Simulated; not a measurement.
# AsRu: a trial structure relaxed, part 3 of 3

Aim: relax AsRu from this start, structure listed in a database for this formula (Pnma, No. 62), and see where it ends.

DFT PBE, scalar-relativistic, plane waves, PAW. Earlier steps stand in the parts before.

## Step 4: Changing settings: symmetry.detect false, ecutrho_ratio 6, chi_scale 0.1

Input file input.yaml:

```yaml
crystal:
  lattice:
    - [5.7433711733, 0.0, 0.0]
    - [0.0, 3.3629064823, 0.0]
    - [0.0, 0.0, 6.4027562375]
  atoms:
    - { symbol: As, position: [0.696494935, 0.25, 0.0693391876] }
    - { symbol: As, position: [0.303505065, 0.75, 0.9306608124] }
    - { symbol: As, position: [0.196494935, 0.25, 0.4306608124] }
    - { symbol: As, position: [0.803505065, 0.75, 0.5693391876] }
    - { symbol: Ru, position: [0.5003829334, 0.25, 0.7033447058] }
    - { symbol: Ru, position: [0.4996170666, 0.75, 0.2966552942] }
    - { symbol: Ru, position: [1.0003829334, 0.25, 0.7966552942] }
    - { symbol: Ru, position: [-0.0003829334, 0.75, 0.2033447058] }
  symmetry: { detect: false }
basis:
  ecutwfc: 420
  ecutrho_ratio: 6
kpoints:
  mp_grid: { grid: [8, 12, 6] }
hamiltonian:
  xc: pbe
scf:
  occupations: { method: gaussian, width: 0.1 }
  initial_density: { chi_scale: 0.1 }
output:
  forces: true
  eigenvalues: true
  stress: true
```

Launch:

```bash
$ dft run input.yaml --threads 1 --pin off --max-ram 2560MiB --backend cpu --events-out ev --progress --plain --runs-dir out
```

The program printed (excerpt; [...] marks lines left out):

```text
Warning: RAYON_NUM_THREADS=1 ignored (pool sized by the plan → 1); use --threads N
[...]
Pseudopotentials: kind: paw
Pseudopotential: As, paw, valence charge 15, recommended cutoff 420 eV (normal), As.paw
Pseudopotential: Ru, paw, valence charge 16, recommended cutoff 420 eV (normal), Ru.paw
Functional definition: PBE
[...]
Crystal: 8 atoms, lattice volume = 123.666 Å³
[...]
  atom   5  Ru     0.00081022     0.00000000     0.00387350
  atom   6  Ru    -0.00080961     0.00000000    -0.00387169
  atom   7  Ru     0.00080989    -0.00000000    -0.00386939
  atom   8  Ru    -0.00080991    -0.00000000     0.00387559
[...]
--- Stress (GPa, compression-positive) ---
        0.047781      -0.000000      -0.000001
       -0.000000      -0.019058      -0.000000
       -0.000001      -0.000000      -0.008184
  P = ⅓ Tr σ = 0.0068 GPa (0.068 kbar)
--- Band table (eV; the first three rows and the last of 292) ---
[...]
```

It took 3.4 min on 1 thread of Intel Xeon Platinum 8375C at 2.90GHz (Ice Lake), shared host; peak memory 1.8 GiB.

```tsv
run	ending	energy change	pressure (GPa)	gap (eV)	force (eV/Å)	cycles	time
step 3	converged	0	0.0	0.00	0.01	-	6.5 min
variant	converged	0.0 meV/atom	0.0	0.00	0.01	9	3.4 min
```

Changing the use of symmetry, numerical grids and start hardly moves the energy: 0.0 meV/atom.

## Step 5: Results

What follows sums up all 3 parts. Changes of volume or cell count from the first structure of part 1.

Formation energies count from the elements, computed with the same settings in runs not shown here.

```
                          quantity                                                                      value
                              cell  a = 5.743 Å, b = 3.363 Å, c = 6.403 Å, α = 90.00°, β = 90.00°, γ = 90.00°
                       space group                                                              Pnma (No. 62)
                            volume                                                              15.46 Å³/atom
                   gap on the mesh                                                               none (metal)
formation energy from the elements                                                             -0.237 eV/atom
```

The space group stayed Pnma, and from the first guess the volume went from 15.25 to 15.46 Å³/atom. With -0.24 eV/atom it lies under the elements, which doesn't yet make it stable against other compounds of them.
